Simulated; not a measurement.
# SiO2: relaxation and properties, part 2 of 3

This session takes SiO2 and sets out to find the equilibrium cell and compute bands, density of states and charges.

DFT r2SCAN, scalar-relativistic, plane waves, PAW. The steps go on from the part before.

**4. The relaxation**

input.yaml

```yaml
crystal:
  lattice:
    - [7.032367234, 0.0, 0.0]
    - [0.0, 6.8948588208, 0.0]
    - [0.0, 0.0, 7.032950412]
  atoms:
    - { symbol: Si, position: [0.4999100731, 0.5001016691, 0.4466687235] }
    - { symbol: Si, position: [8.99269e-05, 0.4998983309, 0.9466687235] }
    - { symbol: Si, position: [0.5000899269, 1.0001016691, 0.0533312765] }
    - { symbol: Si, position: [0.9999100731, -0.0001016691, 0.5533312765] }
    - { symbol: Si, position: [0.6966585277, 0.7496226592, 0.7502226326] }
    - { symbol: Si, position: [0.8033414723, 0.2503773408, 0.2502226326] }
    - { symbol: Si, position: [0.3033414723, 0.2496226592, 0.7497773674] }
    - { symbol: Si, position: [0.1966585277, 0.7503773408, 0.2497773674] }
    - { symbol: O, position: [0.5633882175, 0.6819594404, 0.5760500306] }
    - { symbol: O, position: [0.9366117825, 0.3180405596, 0.0760500306] }
    - { symbol: O, position: [0.4366117825, 0.1819594404, 0.9239499694] }
    - { symbol: O, position: [0.0633882175, 0.8180405596, 0.4239499694] }
    - { symbol: O, position: [0.1741250605, 0.0676430074, 0.6865607004] }
    - { symbol: O, position: [0.3258749395, 0.9323569926, 0.1865607004] }
    - { symbol: O, position: [0.8258749395, 0.5676430074, 0.8134392996] }
    - { symbol: O, position: [0.6741250605, 0.4323569926, 0.3134392996] }
    - { symbol: O, position: [0.0639017892, 0.6821476238, 0.0753741895] }
    - { symbol: O, position: [0.4360982108, 0.3178523762, 0.5753741895] }
    - { symbol: O, position: [0.9360982108, 0.1821476238, 0.4246258105] }
    - { symbol: O, position: [0.5639017892, 0.8178523762, 0.9246258105] }
    - { symbol: O, position: [0.6745047158, 0.0683073029, 0.1862361967] }
    - { symbol: O, position: [0.8254952842, 0.9316926971, 0.6862361967] }
    - { symbol: O, position: [0.3254952842, 0.5683073029, 0.3137638033] }
    - { symbol: O, position: [0.1745047158, 0.4316926971, 0.8137638033] }
basis:
  ecutwfc: 500
kpoints:
  mp_grid: { grid: [4, 4, 4] }
hamiltonian:
  xc: r2scan
scf:
  occupations: { method: gaussian, width: 0.02 }
output:
  forces: true
  stress: true
  eigenvalues: true
  write_density: true
  write_potential: true
  elf: true
  volumetric_format: npy
relax:
  adjacent_minimum: "off"
  f_tol: 0.005
  max_steps: 80
  cell: { stress_tol: 0.05 }
```

Command:

```console
dft run input.yaml --threads 4 --pin off --max-ram 10240MiB --backend cpu --events-out ev --progress --plain --runs-dir out
```

Log:

```text
Warning: RAYON_NUM_THREADS=4 ignored (pool sized by the plan → 4); use --threads N
Engine: dft, aarch64-unknown-linux-gnu
Pseudopotentials: kind: paw
Pseudopotential: Si, paw, valence charge 4, recommended cutoff 500 eV (meta_gga), Si.paw
Pseudopotential: O, paw, valence charge 6, recommended cutoff 500 eV (meta_gga), O.paw
Functional definition: r2SCAN
  parameter k0 = 0.174
  parameter k1 = 0.065
  parameter a1 = 4.9479
  exchange = r2scan_x(k0 = k0, k1 = k1, a1 = a1)
  correlation = r2scan_c
Crystal: 24 atoms, lattice volume = 341.008 Å³
Basis set: ecut = 500 eV, 8645 PW (Γ), exchange–correlation on 216×216×216 points (64 copies of the dense FFT grid, shifted against one another)
Bands: 88, of which v1, the nominal top of the filled ones, is band 64 counted from 1 (63 counted from 0)
Symmetry: 4 space group operations
Space group: P212121 (ITA 19), of the structure as read, at distance tolerance 7.0e-5 Å
k-points: 27 of 64 (time reversal used)
Non-local potential: Si, projectors of the file, l = 0: 2, l = 1: 2, l = 2: 2
Non-local potential: O, projectors of the file, l = 0: 2, l = 1: 2, l = 2: 1
PAW form: soft (Blöchl's): semilocal exchange-correlation on the pseudo side does not see the compensation charge
PAW frozen core: Si, regenerated for the run's functional (the file was generated under x = pbe(κ = 0.804, μ = 0.2195149727645171), c = pbe(β = 0.06672455060314922))
PAW frozen core: O, regenerated for the run's functional (the file was generated under x = pbe(κ = 0.804, μ = 0.2195149727645171), c = pbe(β = 0.06672455060314922))
PAW one-centre angular grid: Si, 302 points (default); XC on 160 Gauss nodes
PAW one-centre angular grid: O, 302 points (default); XC on 160 Gauss nodes
Initial density: superposition of atomic densities (neutral atoms: chi_scale 0, normalization atom), corrected by the library's trained network
Initial wavefunctions: pseudopotential atomic-orbital guess
Functional: x = r2scan, c = r2scan; τ floored in thin density (d = 2e-4 eV/Å³)
SCF iter   1: F=—  HF=-14239.942034 eV  |F-HF|=—  |Δ(HF+E_count)|=         —  Δρ=7.04e-3  dr2=1.67e-1  dr2_τ=2.13e0  ethr=1.77e-3  ⟨swp⟩=7.3  Hψ=12035  notcnv=0  defer=141
preconditioner: auto → Resta (q_TF=auto, 2.317 Å⁻¹)  ε∞=2.6  [insulator: Δε(μ)=6.409 eV  Ē_g=17.966 eV  σ=0.020 eV  W_gap=1.00  n_scr=80 (ndim 8)  ℏωp=22.7 eV  f_vac=0.220  D(μ)=0.00/eV (n_scr^D=0)  ε∞_Penn≈2.6]
SCF iter   2: F=—  HF=-14240.614193 eV  |F-HF|=—  |Δ(HF+E_count)|=   6.72e-1  Δρ=4.48e-3  dr2=4.45e-2  dr2_τ=3.84e-3  ethr=1.31e-4  ⟨swp⟩=3.2  Hψ=4770  notcnv=0  defer=507
SCF iter   3: F=—  HF=-14240.609010 eV  |F-HF|=—  |Δ(HF+E_count)|=   5.18e-3  Δρ=6.66e-4  dr2=1.41e-3  dr2_τ=4.10e-4  ethr=3.48e-5  ⟨swp⟩=2.0  Hψ=3306  notcnv=0  defer=507
SCF iter   4: F=—  HF=-14240.609027 eV  |F-HF|=—  |Δ(HF+E_count)|=   1.71e-5  Δρ=1.81e-4  dr2=5.43e-5  dr2_τ=6.46e-6  ethr=1.11e-6  ⟨swp⟩=2.3  Hψ=3447  notcnv=0  defer=507
SCF iter   5: F=—  HF=-14240.609490 eV  |F-HF|=—  |Δ(HF+E_count)|=   4.63e-4  Δρ=7.40e-5  dr2=1.84e-5  dr2_τ=7.28e-7  ethr=4.24e-8  ⟨swp⟩=2.0  Hψ=3597  notcnv=0  defer=507
SCF iter   6: F=—  HF=-14240.609491 eV  |F-HF|=—  |Δ(HF+E_count)|=   3.71e-7  Δρ=2.50e-5  dr2=2.25e-6  dr2_τ=3.48e-8  ethr=1.44e-8  ⟨swp⟩=3.0  Hψ=3848  notcnv=0  defer=507
SCF iter   7: F=-14240.609491 eV  HF=-14240.609491 eV  |F-HF|=2.63e-9  |Δ(HF+E_count)|=   2.20e-7  Δρ=3.54e-6  dr2=4.07e-8  dr2_τ=2.85e-9  ethr=7.81e-11  ⟨swp⟩=16.7  Hψ=21338  notcnv=0
SCF 1 converged in 7 iterations: F = -14240.609491 eV  dr2 = 4.07e-8
relax step   1: F+E_penalty+E_count = -14240.60949091 eV  Δ(F+E_penalty+E_count) = +0.000e0 eV  max|allowed force component| = 3.915e-2 eV/Å  Δτ_max = 0.0000 Å  P = +0.336 GPa  Ω = 341.008 Å³  (7 SCF iters, dr2 threshold 1.00e-7 eV, accepted)
[... 11 lines left out ...]
relax step   2: F+E_penalty+E_count = -14240.61020228 eV  Δ(F+E_penalty+E_count) = -7.114e-4 eV  max|allowed force component| = 2.439e-2 eV/Å  Δτ_max = 0.0017 Å  P = +0.177 GPa  Ω = 341.520 Å³  energy of the carried Pulay correction = -1.839e-4 eV  (4 SCF iters, dr2 threshold 5.35e-7 eV, accepted)
[... 11 lines left out ...]
relax step   3: F+E_penalty+E_count = -14240.61046409 eV  Δ(F+E_penalty+E_count) = -2.618e-4 eV  max|allowed force component| = 3.191e-3 eV/Å  Δτ_max = 0.0057 Å  P = -0.017 GPa  Ω = 342.657 Å³  energy of the carried Pulay correction = -5.911e-4 eV  (6 SCF iters, dr2 threshold 1.42e-7 eV, accepted)
[... 9 lines left out ...]
relax step   4: F+E_penalty+E_count = -14240.61094442 eV  Δ(F+E_penalty+E_count) = -4.803e-4 eV  max|allowed force component| = 3.215e-3 eV/Å  Δτ_max = 0.0000 Å  P = -0.018 GPa  Ω = 342.657 Å³  stress off target by 1.96e-2 GPa  SCF on the basis re-selected at this cell (its energy is not comparable with the rows above)  (5 SCF iters)
basis re-selected at this cell: Δ(F+E_penalty+E_count) = -4.803e-4 eV, ΔP = -0.001 GPa vs the last step (what re-selecting the basis moved, of the pressure what is left beyond the Pulay correction that the steps carried, after the strain that the cell walked since its last selection, with what the two solves' SCF thresholds leave and, on support functions, any second-order correction that the steps lacked; it is no measure of the basis error at this ecutwfc). This SCF's stress stands 1.96e-2 GPa from its target on what of the cell is left free (relax.cell.stress_tol is 5.00e-2 GPa) and its largest allowed force component is 3.21e-3 eV/Å (relax.f_tol is 5.00e-3 eV/Å): within both
SCF converged after 5 iterations
Free energy (F): -14240.610944 eV
Harris-Foulkes:  -14240.610944 eV  (|F-HF|=5.46e-11)
Internal energy: -14240.610944 eV  (E = F + TS)
E sigma→0 (E₀):  -14240.610944 eV
Fermi energy:    4.141231 eV
--- Per-component energies (eV) ---
  E_band       = -797.470269
  E_kinetic    = 3240.778164
  E_local      = -8958.681737  (includes V_loc(G=0)·N_el)
  E_nonlocal   = 944.034666
  E_hartree    = 3298.940266
  E_xc         = -1600.326331
  E_vxc        = -2118.954298  (∫ρ·V_xc dr)
  E_paw        = -6735.173549  (= ΣΔE_a)
  E_vpaw       = -636.413015  (= ΣTr[D̂ρ^β])
  E_aug_tail   = 0.017014  (compensation charges beyond the density's cutoff)
  E_vtau       = 133.868793  (kinetic-family band-sum trace: ∫τ·v_τ [+ j·A + Jᵃ·Aᵃ] dr)
  E_ewald      = -4429.076920
  E_core_change = -1.122519  (= ΣΔE_core)
  E_smearing   = -0.000000  (= −TS)
  E_closure    = 0.000000  (closes the sum)
  Σ components = -14240.610944   (vs F -14240.610944, Δ=0.00e0)
--- Forces (eV/Å), atoms counted from 1 ---
  atom   1  Si     0.00156099    -0.00052537     0.00065553
  atom   2  Si    -0.00156099     0.00052537     0.00065553
  atom   3  Si    -0.00156099    -0.00052537    -0.00065553
  atom   4  Si     0.00156099     0.00052537    -0.00065553
  atom   5  Si     0.00049078    -0.00227089     0.00088008
  atom   6  Si    -0.00049078     0.00227089     0.00088008
  atom   7  Si    -0.00049078    -0.00227089    -0.00088008
  atom   8  Si     0.00049078     0.00227089    -0.00088008
  atom   9  O      0.00197215    -0.00179310     0.00078156
  atom  10  O     -0.00197215     0.00179310     0.00078156
  atom  11  O     -0.00197215    -0.00179310    -0.00078156
  atom  12  O      0.00197215     0.00179310    -0.00078156
  atom  13  O     -0.00209564     0.00279221    -0.00233456
  atom  14  O      0.00209564    -0.00279221    -0.00233456
  atom  15  O      0.00209564     0.00279221     0.00233456
  atom  16  O     -0.00209564    -0.00279221     0.00233456
  atom  17  O      0.00261822    -0.00321496     0.00266550
  atom  18  O     -0.00261822     0.00321496     0.00266550
  atom  19  O     -0.00261822    -0.00321496    -0.00266550
  atom  20  O      0.00261822     0.00321496    -0.00266550
  atom  21  O     -0.00174770     0.00224491    -0.00233222
  atom  22  O      0.00174770    -0.00224491    -0.00233222
  atom  23  O      0.00174770     0.00224491     0.00233222
  atom  24  O     -0.00174770    -0.00224491     0.00233222
  max |Σ_I F_I| component: 2.60e-18 eV/Å
--- Stress (GPa, compression-positive) ---
       -0.019177       0.000000       0.000000
        0.000000      -0.015635       0.000000
        0.000000       0.000000      -0.019557
  P = ⅓ Tr σ = -0.0181 GPa (-0.181 kbar)
--- Band table (eV; the first three rows and the last of 27) ---
  k-point 0: bands = ["-19.4604", "-18.5585", "-18.5585", "-18.5328", "-18.5328", "-18.5135", "-18.5135", "-17.4458", "-17.4457", "-17.4313", "-17.4312", "-17.4259", "-17.3796", "-17.3743", "-17.3665", "-17.3665", "-8.5705", "-6.5888", "-6.5887", "-6.4715", "-6.4715", "-6.4694", "-6.4694", "-4.8866", "-4.7681", "-4.7680", "-4.2621", "-4.1632", "-4.1631", "-4.1040", "-4.0165", "-4.0165", "-2.0812", "-2.0812", "-2.0527", "-2.0204", "-2.0204", "-1.9009", "-1.9009", "-1.5521", "-1.5520", "-1.4448", "-1.3540", "-1.3192", "-1.3191", "-1.0489", "-0.8258", "-0.8011", "-0.8010", "-0.3973", "-0.3972", "-0.3731", "-0.3731", "-0.3526", "-0.3526", "-0.3169", "0.2739", "0.3713", "0.3714", "0.4266", "0.4266", "0.6529", "0.6530", "0.9669", "7.3156", "10.4250", "10.4251", "10.6075", "10.6076", "10.6116", "10.6117", "11.1061", "11.1061", "11.5522", "11.5756", "11.5756", "12.0145", "12.0146", "12.0351", "12.8795", "12.9604", "12.9604", "13.1417", "13.1420", "13.2669", "13.2669", "13.3046", "13.5731"]
[... 3 lines left out ...]
--- Relaxed structure (3 steps of the walk, 3 accepted, 1 SCFs on fresh bases) ---
  F+E_penalty+E_count = -14240.61094442 eV   max|allowed force component| = 3.215e-3 eV/Å   (the final SCF, on the basis selected at the relaxed cell)
  cell:  # Å, volume = 342.6574 Å³
    - [7.04048239031211, 0.0, 0.0]
    - [0.0, 6.912761973841798, 0.0]
    - [0.0, 0.0, 7.040542166773857]
  atoms:
    - { symbol: Si, position: [0.4998007510245175, 0.4999440195219843, 0.44736267176220196] }
    - { symbol: Si, position: [0.00019924897548255485, 0.5000559804780158, 0.9473626717622021] }
    - { symbol: Si, position: [0.5001992489754826, 0.9999440195219844, 0.05263732823779804] }
    - { symbol: Si, position: [0.9998007510245175, 5.598047801569589e-5, 0.5526373282377982] }
    - { symbol: Si, position: [0.6973621506612157, 0.7498010727434332, 0.7500947704897486] }
    - { symbol: Si, position: [0.8026378493387843, 0.25019892725656684, 0.2500947704897485] }
    - { symbol: Si, position: [0.30263784933878435, 0.2498010727434333, 0.7499052295102515] }
    - { symbol: Si, position: [0.19736215066121576, 0.7501989272565669, 0.2499052295102516] }
    - { symbol: O, position: [0.56402367699832, 0.6813299761829643, 0.5764490020101234] }
    - { symbol: O, position: [0.93597632300168, 0.3186700238170358, 0.0764490020101232] }
    - { symbol: O, position: [0.43597632300168004, 0.18132997618296426, 0.9235509979898768] }
    - { symbol: O, position: [0.06402367699832003, 0.8186700238170358, 0.4235509979898769] }
    - { symbol: O, position: [0.1736700108007472, 0.06825818580153113, 0.6858402484474541] }
    - { symbol: O, position: [0.3263299891992528, 0.9317418141984689, 0.1858402484474542] }
    - { symbol: O, position: [0.826329989199253, 0.5682581858015312, 0.814159751552546] }
    - { symbol: O, position: [0.6736700108007471, 0.4317418141984689, 0.3141597515525459] }
    - { symbol: O, position: [0.06446416113808685, 0.6818748923492108, 0.07585137880850887] }
    - { symbol: O, position: [0.43553583886191316, 0.3181251076507893, 0.5758513788085088] }
    - { symbol: O, position: [0.9355358388619132, 0.18187489234921075, 0.42414862119149116] }
    - { symbol: O, position: [0.5644641611380868, 0.8181251076507894, 0.9241486211914913] }
    - { symbol: O, position: [0.674034459214437, 0.06853396572835797, 0.1856690253279878] }
    - { symbol: O, position: [0.8259655407855632, 0.9314660342716422, 0.6856690253279879] }
    - { symbol: O, position: [0.32596554078556317, 0.568533965728358, 0.3143309746720122] }
    - { symbol: O, position: [0.17403445921443686, 0.4314660342716421, 0.8143309746720123] }
```

Wall time 3.8 min (4 threads of Arm Neoverse V1, shared host); peak memory 1.9 GiB.

Relaxation path:

| step | energy from step 1 (eV/cell) | largest force component (eV/Å) | pressure (GPa) | volume (Å³) |
| --- | --- | --- | --- | --- |
| 1 | 0.0000 | 0.0392 | 0.34 | 341.01 |
| 2 | -0.0007 | 0.0244 | 0.18 | 341.52 |
| 3 | -0.0010 | 0.0032 | -0.02 | 342.66 |
| 4 | -0.0015 | 0.0032 | -0.02 | 342.66 |

Step 1 is the start. Step 4 repeats the geometry before it on a plane-wave basis chosen anew for that cell, so its energy need not be comparable with the rows above.

|  | before | after | change |
| --- | --- | --- | --- |
| a (Å) | 7.032 | 7.040 | +0.1 % |
| b (Å) | 6.895 | 6.913 | +0.3 % |
| c (Å) | 7.033 | 7.041 | +0.1 % |
| volume (Å³/atom) | 14.21 | 14.28 | +0.5 % |
| shortest distance (Å) | 1.611 | 1.612 | +0.1 % |
| space group (0.01 Å) | P4_12_12 | P4_12_12 | same |

Density in a lattice plane of the grid's cell (edges 7.04 and 7.04 Å, at 0.000 of the third edge), which holds Si.

Ten even steps from '0' (0.00 e/Å³) to '9' (3.25 e/Å³):
```
000000000000000000000000
000000000000000000000000
000000000000000000000000
000011000000000000001000
001243100000000000134210
012697310000000001379621
013586200000000000268531
002232100000000000123220
000110000000000000001100
000000000000000000000000
000000000000000000000000
000000000000000000000000
000000000000000000000000
000000011000000010000000
000000134210001243100000
000001379621012697310000
000000268531013586200000
000000123220002232100000
000000001100000110000000
000000000000000000000000
```
Columns run along the first of these edges and rows up along the second, over one cell in 24 and 20 even steps from the bottom left corner. Atoms in the plane (fractional): Si at (0.50, 0.05), Si at (1.00, 0.55).

ELF in the same plane.

Ten even steps from '0' (0.00) to '9' (0.86):
```
000000001232123210000000
000000001222122210000000
002453100011011000135420
016888620000000002688851
038999961000000016999983
159999984100000148999995
159999985100000158999995
127998863100000136889972
512455431000000013455421
001110000000000000001110
123210000000000000001232
122210000000000000001222
011000135420002453100011
000002688861015888620000
000016999983038999961000
000148999995159999984100
000158999995159999985100
000136889972127998863100
000013455421512455431000
000000001110001110000000
```
Columns run along the first of these edges and rows up along the second, over one cell in 24 and 20 even steps from the bottom left corner. Atoms in the plane (fractional): Si at (0.50, 0.05), Si at (1.00, 0.55).

Both are smooth fields of the valence electrons: close to the nuclei they are not physical.

Outside the cores ELF peaks at 0.86 beside O, off the lines to its neighbours, 0.6 Å from O; 0.86 in the shell around O, 0.6 Å from O; 0.86 on the O–Si line, 0.7 Å from O.

(Continued in part 3 of 3.)
